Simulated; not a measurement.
**ZnHF: one molecule under many settings**

How do the results and run time of ZnHF respond when the settings are drawn wide?

Program: an electronic-structure code, Gaussian basis. Level of theory: the settings change from run to run. These are calculated values, not measurements.

## 1. The molecule

The structure was relaxed beforehand with PBE0-D4 in a triple-zeta def2 set.

SMILES `[F][ZnH]`, 3 atoms, charge 0, spin multiplicity 1.

Atoms are counted from 1 here; the program's logs count them from 0.

Bond lengths: F1–Zn2 1.750 Å, Zn2–H3 1.507 Å. Angles: F1–Zn2–H3 180.0°.

## 2. B97M-V/6-31G

Set apart from the defaults: coordinates scaled by 1.12, a grid of angular degree 11, the search for lower states set to light.

Contents of in.yaml:

```yaml
crystal:
  periodic: [false, false, false]
  atoms:
    - {symbol: F, position_ang: [-1.489223, 0.873030, -0.715999]}
    - {symbol: Zn, position_ang: [0.072244, -0.042365, 0.034733]}
    - {symbol: H, position_ang: [1.416979, -0.830666, 0.681266]}
basis:
  gaussian: {orbitals: 6-31G, final_grid: {core_spheres: 5, valence_spheres: 4, degree: 11}}
hamiltonian: {xc: {name: B97M-V}}
scf: {lower_state_search: light}
output: {forces: true}
```

The run is started by

```
> dft run in.yaml --threads 2 --pin off --events-out ev --progress --plain --max-ram 32768MiB --backend cpu
```

Output:

```text
Functional definition: B97M-V
  name "B97M-V"
  cite "Mardirossian & Head-Gordon, J. Chem. Phys. 142, 074111 (2015) doi:10.1063/1.4907719"
  cite "Becke, J. Chem. Phys. 107, 8554 (1997) doi:10.1063/1.475007"
  cite "Vydrov & Van Voorhis, J. Chem. Phys. 133, 244103 (2010) doi:10.1063/1.3521275"
  # Of w^i u^j: cxij and so on, Table III.
  parameter cx00 = 1.000
  parameter cx01 = 1.308
  parameter cx02 = 1.901
  parameter cx10 = 0.416
  parameter cx11 = 3.070
  parameter css00 = 1.000
  parameter css02 = -1.855
  parameter css10 = -5.668
  parameter css32 = -20.497
  parameter css42 = -20.364
  parameter cos00 = 1.000
  parameter cos01 = 1.573
  parameter cos03 = -6.298
  parameter cos10 = 2.535
  parameter cos32 = -6.427
  parameter b = 6.0
  parameter c = 0.01
  gx(w, u) = cx00 + cx01*u + cx02*u^2 + (cx10 + cx11*u)*w
  gss(w, u) = css00 + css02*u^2 + css10*w + (css32*w^3 + css42*w^4)*u^2
  gos(w, u) = cos00 + cos01*u + cos03*u^3 + cos10*w + cos32*w^3*u^2
  exchange = spin_sum(e_x_unif_s*gx(b97_w, b97_u_x))
  correlation = spin_sum(e_c_pw_mod_same_spin*gss(b97_w, b97_u_same))
      + integral(e_c_pw_mod_opposite_spin*gos(b97_w_opposite, b97_u_opposite)) + vv10(b, c)
398 factors; integrals over basis functions are off by at most 5.2e-4 eV
mean field evaluation 1: about -51128.6761 eV, gradient 4.7e1 eV
mean field evaluation 2: about -50998.3566 eV, gradient 2.4e2 eV
mean field evaluation 4: about -51131.9987 eV, gradient 2.0e1 eV
mean field evaluation 8: about -51132.5584 eV, gradient 2.7e-1 eV
mean field evaluation 16: about -51132.5586 eV, gradient 5.5e-5 eV
mean field -51132.55859325 eV, -1879.0868694089 hartree, gradient 5.5e-5 eV, S^2 0.000000; 0 other end points of the search recorded, 0 dependent functions left out
the calculation of the forces begins
reference -51132.55865270 eV, -1879.0868715935 hartree; 20, 20 occupied and 20, 20 virtual orbitals, 398 factors
Total energy: -51132.55865270 eV, -1879.0868715935 hartree
Atom 0 at    -1.489223     0.873030    -0.715999 Å, force     2.810622    -1.647711     1.351308 eV/Å
Atom 1 at     0.072244    -0.042365     0.034733 Å, force    -1.492135     0.874809    -0.717394 eV/Å
Atom 2 at     1.416979    -0.830666     0.681266 Å, force    -1.318487     0.772902    -0.633914 eV/Å
Dipole moment:     0.372986    -0.218670     0.179326 e Å
```

Wall time 0.81 s (2 threads of AMD EPYC 7R13, shared host).

Largest force 3.527 eV/Å, dipole 2.25 D.

## 3. revPBE0/def2-mTZVP

This run has charge +1, multiplicity 2, restricted open-shell orbitals, finite nuclei, D3(BJ) with three-body dispersion.

Contents of in.yaml:

```yaml
crystal:
  periodic: [false, false, false]
  atoms:
    - {symbol: F, position_ang: [-1.329663, 0.779491, -0.639285]}
    - {symbol: Zn, position_ang: [0.064504, -0.037826, 0.031011]}
    - {symbol: H, position_ang: [1.265159, -0.741666, 0.608273]}
basis:
  gaussian: {orbitals: def2-mTZVP, nuclear_model: gaussian}
total_charge: 1
magnetization: {spin_polarized: false, initial_magnetization: 1}
hamiltonian: {xc: {name: revPBE0}, dispersion: d3bjatm}
output: {forces: true}
```

Same command.

Output:

```text
Functional definition: revPBE0
  name "revPBE0"
  cite "Zhang & Yang, Phys. Rev. Lett. 80, 890 (1998) doi:10.1103/PhysRevLett.80.890"
  cite "Adamo & Barone, J. Chem. Phys. 110, 6158 (1999) doi:10.1063/1.478522"
  cite "Perdew, Burke & Ernzerhof, Phys. Rev. Lett. 77, 3865 (1996) doi:10.1103/PhysRevLett.77.3865"
  parameter a = 0.25
  parameter kappa = 1.245
  parameter beta = 0.06672455060314922
  exchange = (1 - a)*pbe_x(kappa = kappa, mu = beta*pi^2/3) + a*exact_x
  correlation = pbe_c(beta = beta)
546 factors; integrals over basis functions are off by at most 4.4e-4 eV
mean field evaluation 1: about -51118.0095 eV, gradient 1.1e2 eV
mean field evaluation 2: about -51118.1152 eV, gradient 1.1e2 eV
mean field evaluation 4: about -51131.4567 eV, gradient 4.7e1 eV
mean field evaluation 8: about -51135.9198 eV, gradient 1.8e1 eV
mean field evaluation 16: about -51136.7934 eV, gradient 6.7e-1 eV
mean field evaluation 32: about -51136.8191 eV, gradient 1.6e-5 eV
mean field evaluation 64: about -51126.9982 eV, gradient 8.1e1 eV
mean field evaluation 96: about -51136.8151 eV, gradient 2.6e-1 eV
mean field evaluation 128: about -51136.3207 eV, gradient 1.9e0 eV
mean field evaluation 160: about -51136.6549 eV, gradient 1.2e0 eV
mean field -51136.81910665 eV, -1879.2434403886 hartree, gradient 3.3e-7 eV, S^2 0.750000; 10 other end points of the search recorded, 0 dependent functions left out
the calculation of the forces begins
reference -51136.81913031 eV, -1879.2434412580 hartree; 20, 19 occupied and 35, 36 virtual orbitals, 546 factors
Total energy: -51136.86570830 eV, -1879.2451529675 hartree
Atom 0 at    -1.329663     0.779491    -0.639285 Å, force     0.077153    -0.045068     0.037114 eV/Å
Atom 1 at     0.064504    -0.037826     0.031011 Å, force    -2.317740     1.358341    -1.114386 eV/Å
Atom 2 at     1.265159    -0.741666     0.608273 Å, force     2.240587    -1.313273     1.077272 eV/Å
Dipole moment:     1.012561    -0.593635     0.486822 e Å
```

Wall time 5.5 s (2 threads of AMD EPYC 7R13, shared host).

Largest force 2.908 eV/Å.

## 4. wB97M-V/6-31G

This run has unrestricted orbitals, a grid of angular degree 23, a point charge of 2.00 e beside it.

Contents of in.yaml:

```yaml
crystal:
  periodic: [false, false, false]
  atoms:
    - {symbol: F, position_ang: [-1.329663, 0.779491, -0.639285]}
    - {symbol: Zn, position_ang: [0.064504, -0.037826, 0.031011]}
    - {symbol: H, position_ang: [1.265159, -0.741666, 0.608273]}
basis:
  gaussian: {orbitals: 6-31G, final_grid: {core_spheres: 8, valence_spheres: 7, degree: 23}, point_charges: [{charge: 2.00, position_ang: [4.135, -0.289, 0.712]}]}
magnetization: {spin_polarized: true, initial_magnetization: 0}
hamiltonian: {xc: {name: wB97M-V}}
output: {forces: true}
```

Same command.

Output:

```text
Functional definition: wB97M-V
  name "wB97M-V"
  cite "Mardirossian & Head-Gordon, J. Chem. Phys. 144, 214110 (2016) doi:10.1063/1.4952647"
  cite "Becke, J. Chem. Phys. 107, 8554 (1997) doi:10.1063/1.475007"
  cite "Vydrov & Van Voorhis, J. Chem. Phys. 133, 244103 (2010) doi:10.1063/1.3521275"
  # Of w^i u^j: cxij and so on, Table III.
  parameter omega = 0.3/bohr
  parameter cx = 0.15
  parameter cx01 = 1.007
  parameter cx10 = 0.259
  parameter css00 = 0.443
  parameter css04 = -1.437
  parameter css10 = -4.535
  parameter css20 = -3.390
  parameter css43 = 4.278
  parameter cos00 = 1.000
  parameter cos10 = 1.358
  parameter cos20 = 2.924
  parameter cos21 = -8.812
  parameter cos60 = -1.390
  parameter cos61 = 9.142
  parameter b = 6.0
  parameter c = 0.01
  gx(w, u) = 1 - cx + cx01*u + cx10*w
  gss(w, u) = css00 + css04*u^4 + css10*w + css20*w^2 + css43*w^4*u^3
  gos(w, u) = cos00 + cos10*w + (cos20 + cos21*u)*w^2 + (cos60 + cos61*u)*w^6
  exchange = spin_sum(e_x_unif_sr(omega)*gx(b97_w, b97_u_x)) + cx*exact_x_sr(omega) + exact_x_lr(omega)
  correlation = spin_sum(e_c_pw_mod_same_spin*gss(b97_w, b97_u_same))
      + integral(e_c_pw_mod_opposite_spin*gos(b97_w_opposite, b97_u_opposite)) + vv10(b, c)
399 factors; integrals over basis functions are off by at most 4.7e-4 eV
97 factors; integrals over basis functions are off by at most 2.9e-5 eV
mean field evaluation 1: about -51137.9943 eV, gradient 2.9e1 eV
mean field evaluation 2: about -51134.9373 eV, gradient 4.6e1 eV
mean field evaluation 4: about -51140.8256 eV, gradient 1.9e0 eV
mean field evaluation 8: about -51140.8757 eV, gradient 4.5e-2 eV
mean field evaluation 16: about -51140.8757 eV, gradient 5.2e-5 eV
mean field -51140.87574008 eV, -1879.3925189172 hartree, gradient 5.2e-5 eV, S^2 0.000000; 0 other end points of the search recorded, 0 dependent functions left out
the calculation of the forces begins
reference -51140.87579244 eV, -1879.3925208417 hartree; 20, 20 occupied and 20, 20 virtual orbitals, 399 factors
Total energy: -51140.87579244 eV, -1879.3925208417 hartree
Atom 0 at    -1.329663     0.779491    -0.639285 Å, force     0.856250    -0.379288     0.338345 eV/Å
Atom 1 at     0.064504    -0.037826     0.031011 Å, force    -1.475827     0.345049    -0.398676 eV/Å
Atom 2 at     1.265159    -0.741666     0.608273 Å, force     1.195954     0.231832     0.017401 eV/Å
Dipole moment:    -0.084142    -0.100588     0.049133 e Å
```

It took 1.2 s on 2 threads of AMD EPYC 7R13, shared host.

Largest force 1.567 eV/Å, dipole 0.67 D, ⟨S²⟩ 0.000.

## 5. r2SCAN0/def2-TZVPP

Set apart from the defaults: D4 dispersion.

Contents of in.yaml:

```yaml
crystal:
  periodic: [false, false, false]
  atoms:
    - {symbol: F, position_ang: [-1.329663, 0.779491, -0.639285]}
    - {symbol: Zn, position_ang: [0.064504, -0.037826, 0.031011]}
    - {symbol: H, position_ang: [1.265159, -0.741666, 0.608273]}
basis:
  gaussian: {orbitals: def2-TZVPP}
hamiltonian: {xc: {name: r2SCAN0}, dispersion: d4}
output: {forces: true}
```

The command is unchanged.

Output:

```text
Functional definition: r2SCAN0
  name "r2SCAN0"
  cite "Bursch, Neugebauer, Ehlert & Grimme, J. Chem. Phys. 156, 134105 (2022) doi:10.1063/5.0086040"
  cite "Furness, Kaplan, Ning, Perdew & Sun, J. Phys. Chem. Lett. 11, 8208 (2020) doi:10.1021/acs.jpclett.0c02405"
  cite "Furness, Kaplan, Ning, Perdew & Sun, J. Phys. Chem. Lett. 11, 9248 (2020) doi:10.1021/acs.jpclett.0c03077"
  parent r2scan
  parameter a = 0.25
  parameter k0 = 0.174
  parameter k1 = 0.065
  parameter a1 = 4.9479
  exchange = (1 - a)*r2scan_x(k0 = k0, k1 = k1, a1 = a1) + a*exact_x
  correlation = r2scan_c
799 factors; their error is unknown
mean field evaluation 1: about -51148.6726 eV, gradient 4.8e1 eV
mean field evaluation 2: about -51137.9682 eV, gradient 1.0e2 eV
mean field evaluation 4: about -51151.7441 eV, gradient 5.8e0 eV
mean field evaluation 8: about -51151.7698 eV, gradient 2.5e-2 eV
mean field evaluation 16: about -51151.8626 eV, gradient 4.4e-5 eV
mean field -51151.86260144 eV, -1879.7962786250 hartree, gradient 4.4e-5 eV, S^2 0.000000; 0 other end points of the search recorded, 0 dependent functions left out
the calculation of the forces begins
reference -51151.86261185 eV, -1879.7962790078 hartree; 20, 20 occupied and 89, 89 virtual orbitals, 799 factors
Total energy: -51151.86874241 eV, -1879.7965043018 hartree
Atom 0 at    -1.329663     0.779491    -0.639285 Å, force     0.227685    -0.133500     0.109465 eV/Å
Atom 1 at     0.064504    -0.037826     0.031011 Å, force    -0.042780     0.025132    -0.020562 eV/Å
Atom 2 at     1.265159    -0.741666     0.608273 Å, force    -0.184904     0.108368    -0.088903 eV/Å
Dipole moment:     0.363678    -0.213212     0.174850 e Å
```

Run time: 1.8 s. Hardware: 2 threads of AMD EPYC 7R13, shared host.

Largest force 0.286 eV/Å, dipole 2.19 D.

## 6. HSE06/x2c-TZVPPall

Options: a point charge of 2.00 e beside it.

in.yaml, as its differences from that of step 5:

```diff
@@ -7,4 +7,3 @@
 basis:
-  gaussian: {orbitals: def2-TZVPP}
-hamiltonian: {xc: {name: r2SCAN0}, dispersion: d4}
-output: {forces: true}
+  gaussian: {orbitals: x2c-TZVPPall, point_charges: [{charge: 2.00, position_ang: [6.159, -0.996, 0.143]}]}
+hamiltonian: {xc: {name: HSE06}}
```

Launched as before.

Output:

```text
Functional definition: HSE06
  name "HSE06"
  cite "Heyd, Scuseria & Ernzerhof, J. Chem. Phys. 118, 8207 (2003) doi:10.1063/1.1564060"
  cite "Krukau, Vydrov, Izmaylov & Scuseria, J. Chem. Phys. 125, 224106 (2006) doi:10.1063/1.2404663"
  cite "Heyd & Scuseria, J. Chem. Phys. 120, 7274 (2004) doi:10.1063/1.1668634"
  cite "Ernzerhof & Perdew, J. Chem. Phys. 109, 3313 (1998) doi:10.1063/1.476928"
  cite "Perdew, Burke & Ernzerhof, Phys. Rev. Lett. 77, 3865 (1996) doi:10.1103/PhysRevLett.77.3865"
  parent pbe
  parameter a = 0.25
  parameter omega = 0.11/bohr
  # The whole range is PBE's own exchange, as in plane waves. The composition of these papers is wPBEh.
  exchange = pbe_x - a*pbe_x_sr(omega) + a*exact_x_sr(omega)
  correlation = pbe_c
800 factors; their error is unknown
41 factors; integrals over basis functions are off by at most 3.3e-6 eV
mean field evaluation 1: about -51592.9976 eV, gradient 5.3e1 eV
mean field evaluation 2: about -51570.1561 eV, gradient 1.4e2 eV
mean field evaluation 4: about -51596.5160 eV, gradient 1.1e1 eV
mean field evaluation 8: about -51596.8286 eV, gradient 1.9e-1 eV
mean field -51596.82863935 eV, -1896.1484789096 hartree, gradient 6.5e-5 eV, S^2 0.000000; 0 other end points of the search recorded, 0 dependent functions left out
reference -51596.82866938 eV, -1896.1484800130 hartree; 20, 20 occupied and 89, 89 virtual orbitals, 800 factors
Total energy: -51596.82866938 eV, -1896.1484800130 hartree
Relativity: scalar
```

It took 1 s on 2 threads of AMD EPYC 7R13, shared host.

[end of part 1 of 2]
